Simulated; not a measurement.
# BGeNH (quartet): one geometry, many settings at a displaced geometry (v2)

Aim: run BGeNH (quartet) at one geometry under a spread of methods and options, and see what each costs and gives.

Method: the settings change from run to run; program: unnamed code, Gaussian basis.

21 further runs of the same task are left out: 8 that didn't finish, 13 set aside as unsound or not needed. Runs told in other sessions of the task aren't counted.

### 1 The system

The geometry is a PBE0/def2-TZVP stationary point (not a proven minimum) with its atoms shifted at random (size 0.100 Å). No spin-orbit coupling is included. The filled d shell of Ge may be among the frozen orbitals whatever the setting's name suggests.

4 atoms, charge 0, spin multiplicity 4.

Atoms are counted from 1 here; the program's logs count them from 0.

Bond lengths: B1–N2 1.363 Å, B1–H4 1.149 Å, N2–Ge3 1.900 Å. Angles: N2–B1–H4 124.3°, B1–N2–Ge3 170.5°.

### 2 MP2 on UHF/cc-pVDZ

in.yaml

```yaml
crystal:
  periodic: [false, false, false]
  atoms:
    - {symbol: B, position_ang: [0.064549, -0.280068, 0.971846]}
    - {symbol: N, position_ang: [-0.100283, -0.196373, -0.378112]}
    - {symbol: Ge, position_ang: [-0.023687, -0.146529, -2.276100]}
    - {symbol: H, position_ang: [0.059421, 0.622970, 1.682366]}
basis:
  gaussian: {orbitals: cc-pVDZ}
magnetization: {spin_polarized: true, initial_magnetization: 3}
correlation: {method: mp2, electrons: outside_noble_gas}
scf: {lower_state_search: light}
```

The run is started by

```console
dft run in.yaml --threads 1 --pin off --events-out ev --progress --plain --max-ram 2393MiB
```

Output:

```text
Functional definition: HF
  name "HF"
  cite "Fock, Z. Phys. 61, 126 (1930) doi:10.1007/BF01340294"
  parent pbe
  exchange = exact_x
  correlation = 0
640 factors; integrals over basis functions are off by at most 8.6e-4 eV
mean field evaluation 1: about -58633.8630 eV, gradient 1.9e1 eV
mean field evaluation 2: about -58633.9291 eV, gradient 1.9e1 eV
mean field evaluation 4: about -58637.2456 eV, gradient 3.8e0 eV
mean field evaluation 8: about -58638.3287 eV, gradient 1.7e0 eV
mean field evaluation 16: about -58638.6263 eV, gradient 6.4e-2 eV
mean field evaluation 32: about -58638.6264 eV, gradient 8.0e-3 eV
mean field evaluation 64: about -58638.6305 eV, gradient 5.1e-2 eV
mean field evaluation 96: about -58638.3219 eV, gradient 2.0e0 eV
mean field evaluation 128: about -58638.3444 eV, gradient 2.0e0 eV
mean field evaluation 160: about -58638.6306 eV, gradient 6.0e-2 eV
mean field evaluation 192: about -58638.6264 eV, gradient 1.9e-3 eV
mean field -58638.64614504 eV, -2154.9304991283 hartree, gradient 2.1e-6 eV, S^2 3.776223; 13 other end points of the search recorded, 0 dependent functions left out
16 core orbitals not correlated: weight in the atoms' cores, before any rotation towards them, 0.999 or more for the frozen orbitals, at most 0.001 for the correlated occupied ones
reference -58638.64614504 eV, -2154.9304991283 hartree; 8, 5 occupied and 36, 39 virtual orbitals, 640 factors
second order -6.56531909 eV of doubles, -0.00000000 eV of singles
Total energy: -58645.21146413 eV, -2155.1717701547 hartree
```

Wall time 8 s (1 thread of Arm Neoverse V1, shared host).

From the report: ⟨S²⟩ of the determinant 3.776 (pure quartet: 3.75).

### 3 CCSDT(Q)/B on UHF/STO-3G

Changes to in.yaml since step 2:

```diff
@@ -8,5 +8,4 @@
 basis:
-  gaussian: {orbitals: cc-pVDZ}
+  gaussian: {orbitals: STO-3G, point_charges: [{charge: -0.50, position_ang: [2.589, -0.291, 0.615]}]}
 magnetization: {spin_polarized: true, initial_magnetization: 3}
-correlation: {method: mp2, electrons: outside_noble_gas}
-scf: {lower_state_search: light}
+correlation: {method: ccsdt_q_b, electrons: outside_noble_gas, diis_vectors: 4}
```

Launched as before.

Output:

```text
Functional definition: HF
  name "HF"
  cite "Fock, Z. Phys. 61, 126 (1930) doi:10.1007/BF01340294"
  parent pbe
  exchange = exact_x
  correlation = 0
408 factors; integrals over basis functions are off by at most 3.5e-8 eV
mean field evaluation 1: about -57965.1484 eV, gradient 1.2e1 eV
mean field evaluation 2: about -57965.1866 eV, gradient 1.2e1 eV
mean field evaluation 4: about -57967.3022 eV, gradient 2.9e0 eV
mean field evaluation 8: about -57967.8684 eV, gradient 3.2e-1 eV
mean field evaluation 16: about -57967.8744 eV, gradient 2.0e-2 eV
mean field evaluation 32: about -57967.5583 eV, gradient 1.8e0 eV
mean field evaluation 64: about -57967.8749 eV, gradient 3.1e-2 eV
mean field evaluation 96: about -57965.4221 eV, gradient 6.6e0 eV
mean field evaluation 128: about -57967.8736 eV, gradient 2.3e-1 eV
mean field evaluation 160: about -57967.8087 eV, gradient 1.0e-1 eV
mean field evaluation 192: about -57967.5123 eV, gradient 1.4e-4 eV
mean field evaluation 224: about -57966.2761 eV, gradient 3.1e-1 eV
mean field evaluation 256: about -57966.3679 eV, gradient 1.2e-2 eV
mean field evaluation 288: about -57963.5893 eV, gradient 2.7e0 eV
mean field evaluation 320: about -57966.8213 eV, gradient 1.9e-2 eV
mean field evaluation 352: about -57967.5123 eV, gradient 5.5e-4 eV
mean field evaluation 384: about -57964.7968 eV, gradient 3.2e-2 eV
mean field evaluation 416: about -57964.9896 eV, gradient 5.4e0 eV
mean field evaluation 448: about -57965.7459 eV, gradient 2.4e0 eV
mean field evaluation 480: about -57966.2844 eV, gradient 1.3e0 eV
mean field evaluation 512: about -57967.4481 eV, gradient 9.2e-1 eV
mean field evaluation 544: about -57966.8213 eV, gradient 4.8e-3 eV
mean field evaluation 576: about -57962.5623 eV, gradient 7.3e0 eV
mean field evaluation 608: about -57960.5392 eV, gradient 1.4e1 eV
mean field evaluation 640: about -57966.1869 eV, gradient 1.8e0 eV
mean field evaluation 672: about -57966.3363 eV, gradient 8.6e-2 eV
mean field -57967.88009075 eV, -2130.2803012949 hartree, gradient 3.0e-7 eV, S^2 3.760245; 22 other end points of the search recorded, 0 dependent functions left out
determinant -57967.88009075 eV, -2130.2803012949 hartree, with singles and doubles -57970.95916926 eV, -2130.3934553428 hartree
determinant -57967.87444591 eV, -2130.2800938505 hartree, with singles and doubles -57970.96283879 eV, -2130.3935901956 hartree
determinant -57967.87396609 eV, -2130.2800762175 hartree, with singles and doubles -57970.98395502 eV, -2130.3943662026 hartree
determinant -57967.79463408 eV, -2130.2771608200 hartree, with singles and doubles -57970.58492420 eV, -2130.3797020907 hartree
determinant -57967.67663042 eV, -2130.2728242655 hartree, with singles and doubles -57971.59330715 eV, -2130.4167594805 hartree
determinant -57967.51225417 eV, -2130.2667835496 hartree, with singles and doubles -57970.64000949 eV, -2130.3817264378 hartree
determinant -57967.14878481 eV, -2130.2534262970 hartree, with singles and doubles -57971.44675079 eV, -2130.4113736334 hartree
determinant -57966.82128611 eV, -2130.2413909420 hartree, with singles and doubles -57969.36770415 eV, -2130.3349700787 hartree
determinant -57966.66881440 eV, -2130.2357877099 hartree, with singles and doubles -57971.37181252 eV, -2130.4086197031 hartree
determinant -57966.39383534 eV, -2130.2256824159 hartree, with singles and doubles -57969.84957585 eV, -2130.3526785373 hartree
determinant -57966.36786756 eV, -2130.2247281175 hartree, with singles and doubles -57970.68237952 eV, -2130.3832835077 hartree
determinant -57966.31551942 eV, -2130.2228043587 hartree, with singles and doubles -57971.25480660 eV, -2130.4043198149 hartree
determinant -57964.78778965 eV, -2130.1666613254 hartree, with singles and doubles -57967.76230770 eV, -2130.2759728475 hartree
determinant -57967.88009075 eV, -2130.2803012949 hartree, with singles and doubles -57971.06537807 eV, -2130.3973584448 hartree
determinant -57967.67663042 eV, -2130.2728242655 hartree, with singles and doubles -57971.67229226 eV, -2130.4196621297 hartree
determinant -57967.14878481 eV, -2130.2534262970 hartree, with singles and doubles -57971.59152889 eV, -2130.4166941305 hartree
determinant -57966.66881440 eV, -2130.2357877099 hartree, with singles and doubles -57971.61124648 eV, -2130.4174187386 hartree
determinant -57966.31551942 eV, -2130.2228043587 hartree, with singles and doubles -57971.54578842 eV, -2130.4150131992 hartree
16 core orbitals not correlated, not the lowest: weight in the atoms' cores, before any rotation towards them, 0.849 or more for the frozen orbitals, at most 0.124 for the correlated occupied ones
reference -57967.67663050 eV, -2130.2728242685 hartree; 8, 5 occupied and 5, 8 virtual orbitals, 408 factors
second order -2.53719061 eV of doubles, -0.00000000 eV of singles
cycle   1  -2.84668330 eV  change   -3.1e-1 eV  update   1.1e-1
cycle   2  -3.26964770 eV  change   -4.2e-1 eV  update   7.1e-2
cycle   3  -3.78095779 eV  change   -5.1e-1 eV  update   5.8e-2
cycle   4  -3.98357377 eV  change   -2.0e-1 eV  update   3.4e-2
cycle   5  -4.08281518 eV  change   -9.9e-2 eV  update   2.1e-2
cycle   6  -4.15724594 eV  change   -7.4e-2 eV  update   1.4e-2
cycle   7  -4.21200779 eV  change   -5.5e-2 eV  update   9.5e-3
cycle   8  -4.22417032 eV  change   -1.2e-2 eV  update   5.3e-3
cycle   9  -4.22565779 eV  change   -1.5e-3 eV  update   4.0e-3
cycle  10  -4.22563809 eV  change    2.0e-5 eV  update   3.3e-3
cycle  11  -4.22518486 eV  change    4.5e-4 eV  update   3.0e-3
cycle  12  -4.22620539 eV  change   -1.0e-3 eV  update   2.5e-3
cycle  13  -4.22720812 eV  change   -1.0e-3 eV  update   2.0e-3
cycle  14  -4.22803870 eV  change   -8.3e-4 eV  update   1.5e-3
cycle  15  -4.22808569 eV  change   -4.7e-5 eV  update   1.1e-3
cycle  16  -4.22857331 eV  change   -4.9e-4 eV  update   8.2e-4
cycle  17  -4.22879913 eV  change   -2.3e-4 eV  update   5.9e-4
cycle  18  -4.22960373 eV  change   -8.0e-4 eV  update   4.3e-4
cycle  19  -4.23010591 eV  change   -5.0e-4 eV  update   2.7e-4
cycle  20  -4.23058252 eV  change   -4.8e-4 eV  update   1.9e-4
cycle  21  -4.23098914 eV  change   -4.1e-4 eV  update   1.3e-4
cycle  22  -4.23111717 eV  change   -1.3e-4 eV  update   8.9e-5
cycle  23  -4.23129149 eV  change   -1.7e-4 eV  update   7.0e-5
cycle  24  -4.23130186 eV  change   -1.0e-5 eV  update   5.4e-5
cycle  25  -4.23130461 eV  change   -2.8e-6 eV  update   4.3e-5
cycle  26  -4.23124857 eV  change    5.6e-5 eV  update   3.6e-5
cycle  27  -4.23124169 eV  change    6.9e-6 eV  update   2.9e-5
cycle  28  -4.23122729 eV  change    1.4e-5 eV  update   2.2e-5
cycle  29  -4.23122217 eV  change    5.1e-6 eV  update   1.7e-5
cycle  30  -4.23121822 eV  change    3.9e-6 eV  update   1.5e-5
cycle  31  -4.23121248 eV  change    5.7e-6 eV  update   1.1e-5
cycle  32  -4.23121790 eV  change   -5.4e-6 eV  update   7.5e-6
cycle  33  -4.23121987 eV  change   -2.0e-6 eV  update   5.7e-6
cycle  34  -4.23122484 eV  change   -5.0e-6 eV  update   4.3e-6
cycle  35  -4.23122796 eV  change   -3.1e-6 eV  update   3.1e-6
cycle  36  -4.23123053 eV  change   -2.6e-6 eV  update   2.5e-6
cycle  37  -4.23123292 eV  change   -2.4e-6 eV  update   2.0e-6
cycle  38  -4.23123286 eV  change    5.6e-8 eV  update   1.6e-6
cycle  39  -4.23123312 eV  change   -2.6e-7 eV  update   1.4e-6
cycle  40  -4.23123251 eV  change    6.1e-7 eV  update   1.1e-6
cycle  41  -4.23123294 eV  change   -4.3e-7 eV  update   8.7e-7
cycle  42  -4.23123350 eV  change   -5.5e-7 eV  update   7.4e-7
cycle  43  -4.23123389 eV  change   -3.9e-7 eV  update   5.9e-7
cycle  44  -4.23123428 eV  change   -3.9e-7 eV  update   4.8e-7
perturbative correction -0.02049710 eV, -0.0007532546 hartree
Total energy: -57971.92836188 eV, -2130.4290725147 hartree
```

Run time: 9 s. Hardware: 1 thread of Arm Neoverse V1, shared host.

From the report: ⟨S²⟩ of the determinant 4.406 (pure quartet: 3.75); correlation -4.2517 eV; T1 0.093; largest double amplitude 0.16. The determinant of CCSDT(Q)/B (⟨S²⟩ 4.41) is far from a pure spin state, so its energy mixes those of several spin states; high orders of coupled cluster remove much of that, low ones don't.

### 4 CCSD on ROHF/cc-pVDZ

in.yaml

```yaml
crystal:
  periodic: [false, false, false]
  atoms:
    - {symbol: B, position_ang: [0.064549, -0.280068, 0.971846]}
    - {symbol: N, position_ang: [-0.100283, -0.196373, -0.378112]}
    - {symbol: Ge, position_ang: [-0.023687, -0.146529, -2.276100]}
    - {symbol: H, position_ang: [0.059421, 0.622970, 1.682366]}
basis:
  gaussian: {orbitals: cc-pVDZ, point_charges: [{charge: 0.50, position_ang: [2.909, -0.845, 0.112]}]}
magnetization: {spin_polarized: false, initial_magnetization: 3}
correlation: {method: ccsd, electrons: outside_noble_gas}
```

Same command.

Output:

```text
Functional definition: HF
  name "HF"
  cite "Fock, Z. Phys. 61, 126 (1930) doi:10.1007/BF01340294"
  parent pbe
  exchange = exact_x
  correlation = 0
640 factors; integrals over basis functions are off by at most 8.6e-4 eV
mean field evaluation 1: about -58632.7089 eV, gradient 2.8e1 eV
mean field evaluation 2: about -58632.7746 eV, gradient 2.8e1 eV
mean field evaluation 4: about -58636.9162 eV, gradient 3.7e0 eV
mean field evaluation 8: about -58637.9726 eV, gradient 2.6e0 eV
mean field evaluation 16: about -58638.5433 eV, gradient 4.9e-1 eV
mean field evaluation 32: about -58636.8447 eV, gradient 3.7e0 eV
mean field evaluation 64: about -58638.5536 eV, gradient 2.0e-2 eV
mean field evaluation 96: about -58638.5063 eV, gradient 6.9e-1 eV
mean field evaluation 128: about -58637.7169 eV, gradient 7.0e-1 eV
mean field evaluation 160: about -58638.1900 eV, gradient 2.5e0 eV
mean field evaluation 192: about -58638.5539 eV, gradient 1.1e-1 eV
mean field evaluation 224: about -58634.5446 eV, gradient 1.4e1 eV
mean field evaluation 256: about -58637.7392 eV, gradient 2.7e-3 eV
mean field evaluation 288: about -58638.0898 eV, gradient 5.5e-4 eV
mean field evaluation 320: about -58633.3154 eV, gradient 6.2e0 eV
mean field evaluation 352: about -58632.8523 eV, gradient 3.1e0 eV
mean field evaluation 384: about -58636.6405 eV, gradient 2.6e0 eV
mean field evaluation 416: about -58638.3685 eV, gradient 2.1e0 eV
mean field evaluation 448: about -58638.5543 eV, gradient 4.6e-3 eV
mean field evaluation 480: about -58638.5539 eV, gradient 1.6e-1 eV
mean field evaluation 512: about -58638.5530 eV, gradient 1.7e-1 eV
mean field evaluation 544: about -58638.5537 eV, gradient 2.1e-1 eV
mean field evaluation 576: about -58636.1157 eV, gradient 2.1e-4 eV
mean field evaluation 608: about -58637.7392 eV, gradient 5.0e-3 eV
mean field evaluation 640: about -58634.4330 eV, gradient 2.2e0 eV
mean field evaluation 672: about -58633.1515 eV, gradient 1.4e1 eV
mean field evaluation 704: about -58631.5518 eV, gradient 6.6e0 eV
mean field evaluation 736: about -58633.0346 eV, gradient 1.7e0 eV
mean field evaluation 768: about -58632.0136 eV, gradient 5.3e0 eV
mean field -58638.55432765 eV, -2154.9271249014 hartree, gradient 2.9e-6 eV, S^2 3.750000; 15 other end points of the search recorded, 0 dependent functions left out
mean field evaluation 800: about -58638.0085 eV, gradient 2.1e0 eV
mean field evaluation 832: about -58638.7079 eV, gradient 4.8e-1 eV
mean field evaluation 864: about -58638.7260 eV, gradient 3.7e-1 eV
mean field evaluation 896: about -58633.0983 eV, gradient 2.0e1 eV
mean field evaluation 928: about -58638.7664 eV, gradient 1.4e-1 eV
determinant -58638.55432765 eV, -2154.9271249014 hartree, with singles and doubles -58646.45355612 eV, -2155.2174161935 hartree
determinant -58638.39896815 eV, -2154.9214155450 hartree, with singles and doubles -58646.09962561 eV, -2155.2044094870 hartree
determinant -58638.08978924 eV, -2154.9100534296 hartree, with singles and doubles -58645.99588248 eV, -2155.2005969972 hartree
determinant -58637.73923258 eV, -2154.8971707101 hartree, with singles and doubles -58646.35293128 eV, -2155.2137182987 hartree
determinant -58637.15955460 eV, -2154.8758679371 hartree, with singles and doubles -58646.31384123 eV, -2155.2122817658 hartree
determinant -58636.11573338 eV, -2154.8375082148 hartree, with singles and doubles -58644.12891180 eV, -2155.1319870903 hartree
determinant -58638.55432765 eV, -2154.9271249014 hartree, with singles and doubles -58646.46870461 eV, -2155.2179728903 hartree
determinant -58638.39896815 eV, -2154.9214155450 hartree, with singles and doubles -58646.10470718 eV, -2155.2045962314 hartree
determinant -58638.08978924 eV, -2154.9100534296 hartree, with singles and doubles -58646.01266563 eV, -2155.2012137668 hartree
determinant -58637.73923258 eV, -2154.8971707101 hartree, with singles and doubles -58646.36648741 eV, -2155.2142164775 hartree
determinant -58637.15955460 eV, -2154.8758679371 hartree, with singles and doubles -58646.35130187 eV, -2155.2136584192 hartree
16 core orbitals not correlated: weight in the atoms' cores, before any rotation towards them, 0.999 or more for the frozen orbitals, at most 0.001 for the correlated occupied ones
reference -58638.55432765 eV, -2154.9271249014 hartree; 8, 5 occupied and 36, 39 virtual orbitals, 640 factors
second order -6.71965764 eV of doubles, -0.12802142 eV of singles
cycle   1  -7.91437782 eV  change   -8.6e-7 eV  update   6.9e-6
Total energy: -58646.46870547 eV, -2155.2179729217 hartree
```


From the report: correlation -7.9144 eV; T1 0.049; largest double amplitude 0.05.

### 5 BCCD/def2-SVP

Changes to in.yaml since step 4:

```diff
@@ -8,4 +8,5 @@
 basis:
-  gaussian: {orbitals: cc-pVDZ, point_charges: [{charge: 0.50, position_ang: [2.909, -0.845, 0.112]}]}
+  gaussian: {orbitals: def2-SVP}
 magnetization: {spin_polarized: false, initial_magnetization: 3}
-correlation: {method: ccsd, electrons: outside_noble_gas}
+hamiltonian: {xc: {name: B3LYP}, pseudopotentials: {relativity: scalar}}
+correlation: {method: bccd, electrons: outside_noble_gas}
```

The command is unchanged.

Output:

```text
Functional definition: B3LYP
  name "B3LYP"
  cite "Stephens, Devlin, Chabalowski & Frisch, J. Phys. Chem. 98, 11623 (1994) doi:10.1021/j100096a001"
  cite "Becke, Phys. Rev. A 38, 3098 (1988) doi:10.1103/PhysRevA.38.3098"
  cite "Lee, Yang & Parr, Phys. Rev. B 37, 785 (1988) doi:10.1103/PhysRevB.37.785"
  cite "Vosko, Wilk & Nusair, Can. J. Phys. 58, 1200 (1980) doi:10.1139/p80-159"
  parameter a0 = 0.2
  parameter ax = 0.72
  parameter ac = 0.81
  exchange = (1 - a0 - ax)*slater_x + ax*b88_x + a0*exact_x
  correlation = (1 - ac)*vwn_rpa_c + ac*lyp_c
650 factors; integrals over basis functions are off by at most 9.7e-4 eV
mean field evaluation 1: about -59138.9761 eV, gradient 6.4e1 eV
mean field evaluation 2: about -59139.0764 eV, gradient 6.4e1 eV
mean field evaluation 4: about -59155.1000 eV, gradient 9.3e0 eV
mean field evaluation 8: about -59155.6334 eV, gradient 9.4e-1 eV
mean field evaluation 16: about -59155.6537 eV, gradient 2.9e-2 eV
mean field evaluation 32: about -59155.6539 eV, gradient 9.2e-5 eV
mean field evaluation 64: about -59155.6467 eV, gradient 1.0e0 eV
mean field evaluation 96: about -59139.9038 eV, gradient 2.2e1 eV
mean field -59155.65388650 eV, -2173.9301831865 hartree, gradient 3.8e-6 eV, S^2 3.750000; 7 other end points of the search recorded, 0 dependent functions left out
mean field evaluation 128: about -59097.6470 eV, gradient 6.7e-2 eV
mean field evaluation 160: about -59097.6198 eV, gradient 2.3e-1 eV
mean field evaluation 192: about -59097.6646 eV, gradient 9.0e-2 eV
mean field evaluation 224: about -59097.2195 eV, gradient 3.8e0 eV
mean field evaluation 256: about -59097.6370 eV, gradient 2.9e-1 eV
mean field evaluation 288: about -59097.6184 eV, gradient 3.4e-1 eV
16 core orbitals not correlated: weight in the atoms' cores, before any rotation towards them, 0.998 or more for the frozen orbitals, at most 0.001 for the correlated occupied ones
reference -59096.41148893 eV, -2171.7530652316 hartree; 8, 5 occupied and 41, 44 virtual orbitals, 650 factors
second order -7.74226692 eV of doubles, -0.51605347 eV of singles
cycle   1  -8.31495270 eV  change   -1.2e-1 eV  update   9.3e-2
cycle   2  -8.58349102 eV  change   -2.7e-1 eV  update   3.7e-2
cycle   3  -8.68223168 eV  change   -9.9e-2 eV  update   1.7e-2
cycle   4  -8.69123324 eV  change   -9.0e-3 eV  update   9.8e-3
cycle   5  -8.69463993 eV  change   -3.4e-3 eV  update   6.9e-3
cycle   6  -8.69530732 eV  change   -6.7e-4 eV  update   3.8e-3
cycle   7  -8.69524452 eV  change    6.3e-5 eV  update   1.8e-3
cycle   8  -8.69542463 eV  change   -1.8e-4 eV  update   1.1e-3
cycle   9  -8.69517296 eV  change    2.5e-4 eV  update   5.7e-4
cycle  10  -8.69485705 eV  change    3.2e-4 eV  update   3.6e-4
cycle  11  -8.69489023 eV  change   -3.3e-5 eV  update   2.5e-4
cycle  12  -8.69480643 eV  change    8.4e-5 eV  update   2.1e-4
cycle  13  -8.69484295 eV  change   -3.7e-5 eV  update   1.9e-4
cycle  14  -8.69485755 eV  change   -1.5e-5 eV  update   1.7e-4
cycle  15  -8.69485779 eV  change   -2.4e-7 eV  update   1.4e-4
cycle  16  -8.69485629 eV  change    1.5e-6 eV  update   1.1e-4
cycle  17  -8.69485117 eV  change    5.1e-6 eV  update   8.7e-5
cycle  18  -8.69482768 eV  change    2.3e-5 eV  update   7.2e-5
cycle  19  -8.69481652 eV  change    1.1e-5 eV  update   6.5e-5
cycle  20  -8.69482730 eV  change   -1.1e-5 eV  update   6.2e-5
cycle  21  -8.69483909 eV  change   -1.2e-5 eV  update   5.7e-5
cycle  22  -8.69487868 eV  change   -4.0e-5 eV  update   5.0e-5
cycle  23  -8.69488417 eV  change   -5.5e-6 eV  update   3.6e-5
cycle  24  -8.69486927 eV  change    1.5e-5 eV  update   2.7e-5
cycle  25  -8.69486323 eV  change    6.0e-6 eV  update   2.3e-5
cycle  26  -8.69487413 eV  change   -1.1e-5 eV  update   1.9e-5
cycle  27  -8.69487488 eV  change   -7.5e-7 eV  update   1.5e-5
WARN: these amplitudes may be one of several solutions (largest doubles amplitude 0.05, level shift 0.24 eV)
Total energy: -59105.10636380 eV, -2172.0725959897 hartree
Relativity: scalar
```


From the report: correlation -8.6949 eV; largest double amplitude 0.05. The report flags that the cluster equations may have other roots.

(Continued in part 2 of 2.)
